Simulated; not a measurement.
# Li15Au4: one candidate structure, part 2 of 2

Aim: relax Li15Au4 from this start, structure listed in a database for this formula (I-43d, No. 220), and see where it ends.

DFT PBE, scalar-relativistic, plane waves, PAW.

### Step 3. The relaxation

input.yaml reads:

```yaml
crystal:
  lattice:
    - [-5.3505773607, 5.3505773607, 5.3505773607]
    - [5.3505773607, -5.3505773607, 5.3505773607]
    - [5.3505773607, 5.3505773607, -5.3505773607]
  atoms:
    - { symbol: Li, position: [0.19391287, 0.27358649, 0.65944681] }
    - { symbol: Li, position: [0.72641351, 0.88586032, 0.92032638] }
    - { symbol: Li, position: [0.61413968, 0.34055319, 0.03446606] }
    - { symbol: Li, position: [0.25, 0.125, 0.875] }
    - { symbol: Li, position: [0.77358649, 0.69391287, 0.15944681] }
    - { symbol: Li, position: [0.30608713, 0.96553394, 0.07967362] }
    - { symbol: Li, position: [0.84055319, 0.11413968, 0.53446606] }
    - { symbol: Li, position: [0.34055319, 0.03446606, 0.61413968] }
    - { symbol: Li, position: [0.46553394, 0.80608713, 0.57967362] }
    - { symbol: Li, position: [0.27358649, 0.65944681, 0.19391287] }
    - { symbol: Li, position: [0.03446606, 0.61413968, 0.34055319] }
    - { symbol: Li, position: [0.92032638, 0.72641351, 0.88586032] }
    - { symbol: Li, position: [0.42032638, 0.38586032, 0.22641351] }
    - { symbol: Li, position: [0.65944681, 0.19391287, 0.27358649] }
    - { symbol: Li, position: [0.38586032, 0.22641351, 0.42032638] }
    - { symbol: Li, position: [0.125, 0.875, 0.25] }
    - { symbol: Li, position: [0.22641351, 0.42032638, 0.38586032] }
    - { symbol: Li, position: [0.375, 0.625, 0.75] }
    - { symbol: Li, position: [0.69391287, 0.15944681, 0.77358649] }
    - { symbol: Li, position: [0.07967362, 0.30608713, 0.96553394] }
    - { symbol: Li, position: [0.57967362, 0.46553394, 0.80608713] }
    - { symbol: Li, position: [0.53446606, 0.84055319, 0.11413968] }
    - { symbol: Li, position: [0.88586032, 0.92032638, 0.72641351] }
    - { symbol: Li, position: [0.96553394, 0.07967362, 0.30608713] }
    - { symbol: Li, position: [0.15944681, 0.77358649, 0.69391287] }
    - { symbol: Li, position: [0.80608713, 0.57967362, 0.46553394] }
    - { symbol: Li, position: [0.875, 0.25, 0.125] }
    - { symbol: Li, position: [0.11413968, 0.53446606, 0.84055319] }
    - { symbol: Li, position: [0.75, 0.375, 0.625] }
    - { symbol: Li, position: [0.625, 0.75, 0.375] }
    - { symbol: Au, position: [0.09014116, 0.09014116, 0.09014116] }
    - { symbol: Au, position: [0.5, 0.0, 0.90985884] }
    - { symbol: Au, position: [0.5, 0.0, 0.40985884] }
    - { symbol: Au, position: [0.0, 0.40985884, 0.5] }
    - { symbol: Au, position: [0.40985884, 0.5, 0.0] }
    - { symbol: Au, position: [0.90985884, 0.5, 0.0] }
    - { symbol: Au, position: [0.59014116, 0.59014116, 0.59014116] }
    - { symbol: Au, position: [0.0, 0.90985884, 0.5] }
basis:
  ecutwfc: 420
kpoints:
  mp_grid: { grid: [6, 6, 6] }
hamiltonian:
  xc: pbe
scf:
  occupations: { method: gaussian, width: 0.1 }
output:
  forces: true
  stress: true
  eigenvalues: true
relax:
  adjacent_minimum: "off"
  f_tol: 0.01
  max_steps: 80
  cell: { stress_tol: 0.05 }
```

Run with:

```bash
$ dft run input.yaml --threads 1 --pin off --max-ram 2560MiB --backend cpu --events-out ev --progress --plain --runs-dir out
```

Output:

```text
Warning: RAYON_NUM_THREADS=1 ignored (pool sized by the plan → 1); use --threads N
Engine: dft, aarch64-unknown-linux-gnu
Pseudopotentials: kind: paw
Pseudopotential: Li, paw, valence charge 3, recommended cutoff 420 eV (normal), Li.paw
Pseudopotential: Au, paw, valence charge 19, recommended cutoff 420 eV (normal), Au.paw
Functional definition: PBE
  parameter kappa = 0.804
  parameter beta = 0.06672455060314922
  exchange = pbe_x(kappa = kappa, mu = beta*pi^2/3)
  correlation = pbe_c(beta = beta)
Crystal: 38 atoms, lattice volume = 612.720 Å³
Basis set: ecut = 420 eV, 11993 PW (Γ), exchange–correlation on 128×128×128 points (8 copies of the dense FFT grid, shifted against one another)
Bands: 159, of which v1, the nominal top of the filled ones, is band 121 counted from 1 (120 counted from 0)
Symmetry: 24 space group operations
Space group: I-43d (ITA 220), of the structure as read, at distance tolerance 8.5e-5 Å
k-points: 16 of 216 (time reversal used)
Non-local potential: Li, projectors of the file, l = 0: 3, l = 1: 2, l = 2: 1
Non-local potential: Au, projectors of the file, l = 0: 3, l = 1: 2, l = 2: 2, l = 3: 1
PAW form: soft (Blöchl's): semilocal exchange-correlation on the pseudo side does not see the compensation charge
PAW one-centre angular grid: Li, 110 points (default); XC on 64 Gauss nodes
PAW one-centre angular grid: Au, 590 points (default); XC on 64 Gauss nodes
Initial density: superposition of atomic densities (neutral atoms: chi_scale 0, normalization atom), corrected by the library's trained network
Initial wavefunctions: pseudopotential atomic-orbital guess
Functional: x = pbe(κ = 0.804, μ = 0.2195149727645171), c = pbe(β = 0.06672455060314922)
SCF iter   1: F=—  HF=-111348.729844 eV  |F-HF|=—  |Δ(HF+E_count)|=         —  Δρ=1.00e-3  dr2=5.98e-3  ethr=1.77e-3  ⟨swp⟩=7.1  Hψ=10374  notcnv=0  defer=214
preconditioner: auto → Kerker (q_TF=auto, 2.337 Å⁻¹)  [metal: Δε(μ)=0.029 eV  Ē_g=7.076 eV  σ=0.100 eV  W_gap=0.16  n_scr=134 (ndim 8)  ℏωp=16.3 eV  f_vac=0.000  D(μ)=13.78/eV (n_scr^D=78)]
SCF iter   2: F=—  HF=-111348.735696 eV  |F-HF|=—  |Δ(HF+E_count)|=   5.85e-3  Δρ=5.80e-4  dr2=2.02e-3  ethr=2.47e-6  ⟨swp⟩=2.0  Hψ=3853  notcnv=0  defer=221
SCF iter   3: F=—  HF=-111348.736486 eV  |F-HF|=—  |Δ(HF+E_count)|=   7.89e-4  Δρ=1.65e-4  dr2=2.36e-4  ethr=8.35e-7  ⟨swp⟩=2.0  Hψ=3052  notcnv=0  defer=221
SCF iter   4: F=—  HF=-111348.736547 eV  |F-HF|=—  |Δ(HF+E_count)|=   6.10e-5  Δρ=4.73e-5  dr2=2.17e-5  ethr=9.75e-8  ⟨swp⟩=2.0  Hψ=2264  notcnv=0  defer=221
SCF iter   5: F=—  HF=-111348.736885 eV  |F-HF|=—  |Δ(HF+E_count)|=   3.39e-4  Δρ=1.47e-5  dr2=2.17e-6  ethr=8.98e-9  ⟨swp⟩=2.1  Hψ=3069  notcnv=0  defer=221
SCF iter   6: F=—  HF=-111348.736885 eV  |F-HF|=—  |Δ(HF+E_count)|=   3.19e-8  Δρ=5.45e-6  dr2=2.80e-7  ethr=8.97e-10  ⟨swp⟩=2.0  Hψ=3057  notcnv=0  defer=221
SCF iter   7: F=-111348.736885 eV  HF=-111348.736885 eV  |F-HF|=1.49e-8  |Δ(HF+E_count)|=   1.36e-8  Δρ=2.05e-6  dr2=2.97e-8  ethr=4.13e-11  ⟨swp⟩=13.7  Hψ=13281  notcnv=0
SCF 1 converged in 7 iterations: F = -111348.736885 eV  dr2 = 2.97e-8
relax step   1: F+E_penalty+E_count = -111348.73688533 eV  Δ(F+E_penalty+E_count) = +0.000e0 eV  max|allowed force component| = 4.114e-2 eV/Å  Δτ_max = 0.0000 Å  P = +1.062 GPa  Ω = 612.720 Å³  (7 SCF iters, dr2 threshold 1.00e-7 eV, accepted)
[... 13 lines left out ...]
relax step   2: F+E_penalty+E_count = -111348.78903071 eV  Δ(F+E_penalty+E_count) = -5.215e-2 eV  max|allowed force component| = 3.025e-2 eV/Å  Δτ_max = 0.0400 Å  P = -0.444 GPa  Ω = 639.748 Å³  energy of the carried Pulay correction = -2.387e-3 eV  (6 SCF iters, dr2 threshold 2.82e-6 eV, accepted)
[... 11 lines left out ...]
relax step   3: F+E_penalty+E_count = -111348.80885068 eV  Δ(F+E_penalty+E_count) = -1.982e-2 eV  max|allowed force component| = 9.684e-3 eV/Å  Δτ_max = 0.0202 Å  P = -0.062 GPa  Ω = 632.794 Å³  energy of the carried Pulay correction = -1.783e-3 eV  (6 SCF iters, dr2 threshold 4.94e-7 eV, accepted)
[... 11 lines left out ...]
relax step   4: F+E_penalty+E_count = -111348.81000349 eV  Δ(F+E_penalty+E_count) = -1.153e-3 eV  max|allowed force component| = 8.443e-4 eV/Å  Δτ_max = 0.0048 Å  P = -0.010 GPa  Ω = 631.372 Å³  energy of the carried Pulay correction = -1.659e-3 eV  (7 SCF iters, dr2 threshold 9.63e-9 eV, accepted)
[... 10 lines left out ...]
relax step   5: F+E_penalty+E_count = -111348.81157166 eV  Δ(F+E_penalty+E_count) = -1.568e-3 eV  max|allowed force component| = 8.473e-4 eV/Å  Δτ_max = 0.0000 Å  P = -0.011 GPa  Ω = 631.372 Å³  stress off target by 1.14e-2 GPa  SCF on the basis re-selected at this cell (its energy is not comparable with the rows above)  (6 SCF iters)
basis re-selected at this cell: Δ(F+E_penalty+E_count) = -1.568e-3 eV, ΔP = -0.002 GPa vs the last step (what re-selecting the basis moved, of the pressure what is left beyond the Pulay correction that the steps carried, after the strain that the cell walked since its last selection, with what the two solves' SCF thresholds leave and, on support functions, any second-order correction that the steps lacked; it is no measure of the basis error at this ecutwfc). This SCF's stress stands 1.14e-2 GPa from its target on what of the cell is left free (relax.cell.stress_tol is 5.00e-2 GPa) and its largest allowed force component is 8.47e-4 eV/Å (relax.f_tol is 1.00e-2 eV/Å): within both
SCF converged after 6 iterations
Free energy (F): -111348.811572 eV
Harris-Foulkes:  -111348.811572 eV  (|F-HF|=0.00e0)
Internal energy: -111348.741940 eV  (E = F + TS)
E sigma→0 (E₀):  -111348.776756 eV
Entropy (-TS):   -0.069631 eV (-1.832 meV/atom)
Fermi energy:    5.791603 eV
--- Per-component energies (eV) ---
  E_band       = -6240.685595
  E_kinetic    = 5496.469686
  E_local      = -29106.415726  (includes V_loc(G=0)·N_el)
  E_nonlocal   = -424.066259
  E_hartree    = 11837.690463
  E_xc         = -2145.397310
  E_vxc        = -2615.105248  (∫ρ·V_xc dr)
  E_paw        = -78276.900158  (= ΣΔE_a)
  E_vpaw       = -3266.960405  (= ΣTr[D̂ρ^β])
  E_aug_tail   = 0.011807  (compensation charges beyond the density's cutoff)
  E_ewald      = -18730.134443
  E_smearing   = -0.069631  (= −TS)
  E_closure    = -0.000000  (closes the sum)
  Σ components = -111348.811572   (vs F -111348.811572, Δ=0.00e0)
--- Forces (eV/Å), atoms counted from 1 ---
  atom   1  Li    -0.00017124     0.00021201     0.00084735
  atom   2  Li     0.00021201     0.00017124    -0.00084735
  atom   3  Li     0.00017124     0.00084735    -0.00021201
  atom   4  Li    -0.00000000    -0.00000000    -0.00000000
  atom   5  Li     0.00021201    -0.00017124     0.00084735
  atom   6  Li    -0.00017124    -0.00021201    -0.00084735
  atom   7  Li     0.00084735     0.00017124    -0.00021201
  atom   8  Li     0.00084735    -0.00021201     0.00017124
  atom   9  Li    -0.00021201    -0.00017124    -0.00084735
  atom  10  Li     0.00021201     0.00084735    -0.00017124
  atom  11  Li    -0.00021201     0.00017124     0.00084735
  atom  12  Li    -0.00084735     0.00021201     0.00017124
  atom  13  Li    -0.00084735     0.00017124     0.00021201
  atom  14  Li     0.00084735    -0.00017124     0.00021201
  atom  15  Li     0.00017124     0.00021201    -0.00084735
  atom  16  Li    -0.00000000    -0.00000000    -0.00000000
  atom  17  Li     0.00021201    -0.00084735     0.00017124
  atom  18  Li     0.00000000    -0.00000000    -0.00000000
  atom  19  Li    -0.00017124     0.00084735     0.00021201
  atom  20  Li    -0.00084735    -0.00017124    -0.00021201
  atom  21  Li    -0.00084735    -0.00021201    -0.00017124
  atom  22  Li    -0.00021201     0.00084735     0.00017124
  atom  23  Li     0.00017124    -0.00084735     0.00021201
  atom  24  Li    -0.00021201    -0.00084735    -0.00017124
  atom  25  Li     0.00084735     0.00021201    -0.00017124
  atom  26  Li    -0.00017124    -0.00084735    -0.00021201
  atom  27  Li    -0.00000000    -0.00000000     0.00000000
  atom  28  Li     0.00017124    -0.00021201     0.00084735
  atom  29  Li    -0.00000000    -0.00000000    -0.00000000
  atom  30  Li    -0.00000000    -0.00000000     0.00000000
  atom  31  Au     0.00034183     0.00034183     0.00034183
  atom  32  Au    -0.00034183    -0.00034183     0.00034183
  atom  33  Au    -0.00034183    -0.00034183     0.00034183
  atom  34  Au    -0.00034183     0.00034183    -0.00034183
  atom  35  Au     0.00034183    -0.00034183    -0.00034183
  atom  36  Au     0.00034183    -0.00034183    -0.00034183
  atom  37  Au     0.00034183     0.00034183     0.00034183
  atom  38  Au    -0.00034183     0.00034183    -0.00034183
  max |Σ_I F_I| component: 3.54e-17 eV/Å
--- Stress (GPa, compression-positive) ---
       -0.011371      -0.000000       0.000000
        0.000000      -0.011371       0.000000
        0.000000      -0.000000      -0.011371
  P = ⅓ Tr σ = -0.0114 GPa (-0.114 kbar)
--- Band table (eV; the first three rows and the last of 16) ---
  k-point 0: bands = ["-99.9205", "-99.9205", "-99.9205", "-99.9205", "-99.9205", "-99.9205", "-99.9205", "-99.9205", "-51.3316", "-51.3316", "-51.3315", "-51.3315", "-51.3315", "-51.3315", "-51.3315", "-51.3315", "-51.3315", "-51.3315", "-51.3314", "-51.3314", "-51.3314", "-51.3314", "-51.3314", "-51.3314", "-51.3283", "-51.3283", "-51.3283", "-51.3283", "-51.3282", "-51.3282", "-51.3282", "-51.3282", "-40.4506", "-40.4478", "-40.4478", "-40.4478", "-40.4471", "-40.4471", "-40.3895", "-40.3854", "-40.3854", "-40.3854", "-40.3844", "-40.3828", "-40.3828", "-40.3828", "-40.3754", "-40.3754", "-40.3711", "-40.3711", "-40.3711", "-40.3691", "-40.3691", "-40.3691", "-40.3676", "-40.3676", "-40.3676", "-40.3676", "-40.3676", "-40.3650", "-40.3650", "-40.3650", "0.1163", "1.0074", "1.0074", "1.0074", "1.0883", "1.0883", "1.0883", "1.2419", "1.3039", "1.3039", "1.3232", "1.3232", "1.3273", "1.3273", "1.3273", "1.4053", "1.4053", "1.4053", "1.4683", "1.4683", "1.4720", "1.5031", "1.5031", "1.5031", "1.5184", "1.5184", "1.5184", "1.5679", "1.5679", "1.5697", "1.5697", "1.5697", "1.5948", "1.5948", "1.5948", "1.6440", "1.6440", "1.6440", "1.6571", "1.6571", "1.6571", "1.8050", "1.9039", "1.9039", "1.9039", "1.9087", "1.9087", "1.9087", "3.7232", "3.7232", "3.7846", "3.7846", "3.7846", "4.2757", "5.4241", "5.4241", "5.4241", "6.1174", "6.1174", "6.5751", "6.5751", "6.5751", "6.6132", "6.6185", "6.6185", "6.6185", "6.8365", "6.8365", "6.9162", "6.9162", "6.9162", "7.9627", "7.9627", "7.9627", "8.5879", "8.5879", "8.5879", "9.2814", "9.2814", "9.2814", "9.3872", "9.6134", "9.6134", "9.9185", "10.6266", "10.6266", "10.6266", "10.7793", "10.7793", "10.7793", "10.9351", "10.9351", "11.3157", "11.3157", "11.3157", "11.6841", "12.3790"]
[... 3 lines left out ...]
--- Relaxed structure (4 steps of the walk, 4 accepted, 1 SCFs on fresh bases) ---
  F+E_penalty+E_count = -111348.81157166 eV   max|allowed force component| = 8.473e-4 eV/Å   (the final SCF, on the basis selected at the relaxed cell)
  cell:  # Å, volume = 631.3716 Å³
    - [-5.404327675898059, 5.404327675898059, 5.404327675898059]
    - [5.404327675898059, -5.404327675898059, 5.404327675898059]
    - [5.404327675898059, 5.404327675898059, -5.404327675898059]
  atoms:
    - { symbol: Li, position: [0.1950901923584905, 0.2744799239049704, 0.6573845988801432] }
    - { symbol: Li, position: [0.7255200760950296, 0.8829046749751728, 0.9206102684535201] }
    - { symbol: Li, position: [0.6170953250248273, 0.342615401119857, 0.0377055934783474] }
    - { symbol: Li, position: [0.25, 0.125, 0.875] }
    - { symbol: Li, position: [0.7744799239049704, 0.6950901923584906, 0.15738459888014314] }
    - { symbol: Li, position: [0.3049098076415096, 0.9622944065216528, 0.07938973154647988] }
    - { symbol: Li, position: [0.842615401119857, 0.11709532502482722, 0.5377055934783475] }
    - { symbol: Li, position: [0.342615401119857, 0.0377055934783474, 0.6170953250248273] }
    - { symbol: Li, position: [0.4622944065216526, 0.8049098076415095, 0.57938973154648] }
    - { symbol: Li, position: [0.27447992390497034, 0.6573845988801432, 0.1950901923584905] }
    - { symbol: Li, position: [0.0377055934783474, 0.6170953250248273, 0.342615401119857] }
    - { symbol: Li, position: [0.92061026845352, 0.7255200760950296, 0.8829046749751728] }
    - { symbol: Li, position: [0.4206102684535201, 0.3829046749751728, 0.22552007609502966] }
    - { symbol: Li, position: [0.6573845988801432, 0.19509019235849046, 0.2744799239049704] }
    - { symbol: Li, position: [0.3829046749751727, 0.22552007609502966, 0.4206102684535201] }
    - { symbol: Li, position: [0.12500000000000003, 0.875, 0.25] }
    - { symbol: Li, position: [0.2255200760950297, 0.4206102684535202, 0.3829046749751728] }
    - { symbol: Li, position: [0.375, 0.625, 0.75] }
    - { symbol: Li, position: [0.6950901923584906, 0.15738459888014314, 0.7744799239049704] }
    - { symbol: Li, position: [0.07938973154647988, 0.3049098076415096, 0.9622944065216528] }
    - { symbol: Li, position: [0.57938973154648, 0.46229440652165255, 0.8049098076415095] }
    - { symbol: Li, position: [0.5377055934783475, 0.842615401119857, 0.11709532502482725] }
    - { symbol: Li, position: [0.8829046749751728, 0.9206102684535201, 0.7255200760950297] }
    - { symbol: Li, position: [0.9622944065216528, 0.07938973154647988, 0.3049098076415096] }
    - { symbol: Li, position: [0.15738459888014314, 0.7744799239049704, 0.6950901923584906] }
    - { symbol: Li, position: [0.8049098076415094, 0.57938973154648, 0.4622944065216526] }
    - { symbol: Li, position: [0.875, 0.25, 0.12500000000000003] }
    - { symbol: Li, position: [0.11709532502482722, 0.5377055934783475, 0.842615401119857] }
    - { symbol: Li, position: [0.75, 0.375, 0.625] }
    - { symbol: Li, position: [0.625, 0.7499999999999999, 0.375] }
    - { symbol: Au, position: [0.08873600267277455, 0.08873600267277455, 0.08873600267277455] }
    - { symbol: Au, position: [0.49999999999999994, 0.0, 0.9112639973272254] }
    - { symbol: Au, position: [0.5, 0.0, 0.41126399732722546] }
    - { symbol: Au, position: [0.0, 0.41126399732722546, 0.5] }
    - { symbol: Au, position: [0.41126399732722546, 0.5, 0.0] }
    - { symbol: Au, position: [0.9112639973272254, 0.49999999999999994, 0.0] }
    - { symbol: Au, position: [0.5887360026727747, 0.5887360026727747, 0.5887360026727747] }
    - { symbol: Au, position: [0.0, 0.9112639973272254, 0.49999999999999994] }
```

Wall time 21 min (1 thread of Arm Neoverse V1, shared host); peak memory 1.7 GiB.

Step by step:

```csv
step,energy from step 1 (eV/cell),largest force component (eV/Å),pressure (GPa),volume (Å³)
1,0.0000,0.0411,1.06,612.72
2,-0.0521,0.0303,-0.44,639.75
3,-0.0720,0.0097,-0.06,632.79
4,-0.0731,0.0008,-0.01,631.37
5,-0.0747,0.0008,-0.01,631.37
```

Step 1 is the start. Step 5 repeats the geometry before it on a plane-wave basis chosen anew for that cell, so its energy need not be comparable with the rows above.

|  | before | after | change |
| --- | --- | --- | --- |
| a (Å) | 9.267 | 9.361 | +1.0 % |
| b (Å) | 9.267 | 9.361 | +1.0 % |
| c (Å) | 9.267 | 9.361 | +1.0 % |
| volume (Å³/atom) | 16.12 | 16.62 | +3.0 % |
| shortest distance (Å) | 2.635 | 2.674 | +1.5 % |
| space group (0.01 Å) | I-43d | I-43d | same |

Forces and stress were held to the start's 24 operations: a distortion of lower symmetry was not tested.

### Step 4. Results

This closing draws on all 2 parts. Changes of volume or cell count from the first structure of part 1.

Formation energies count from the elements, computed with the same settings in runs not shown here.

| quantity | value |
| --- | --- |
| cell (conventional) | a = 10.809 Å, b = 10.809 Å, c = 10.809 Å, α = 90.00°, β = 90.00°, γ = 90.00° |
| space group | I-43d (No. 220) |
| volume | 16.62 Å³/atom |
| gap on the mesh | none (metal) |
| formation energy from the elements | -0.357 eV/atom |

**Reading.** The space group stayed I-43d, and from the first guess the volume went from 16.12 to 16.62 Å³/atom. With -0.36 eV/atom it lies under the elements, which doesn't yet make it stable against other compounds of them. The runs treat Au without spin-orbit coupling.
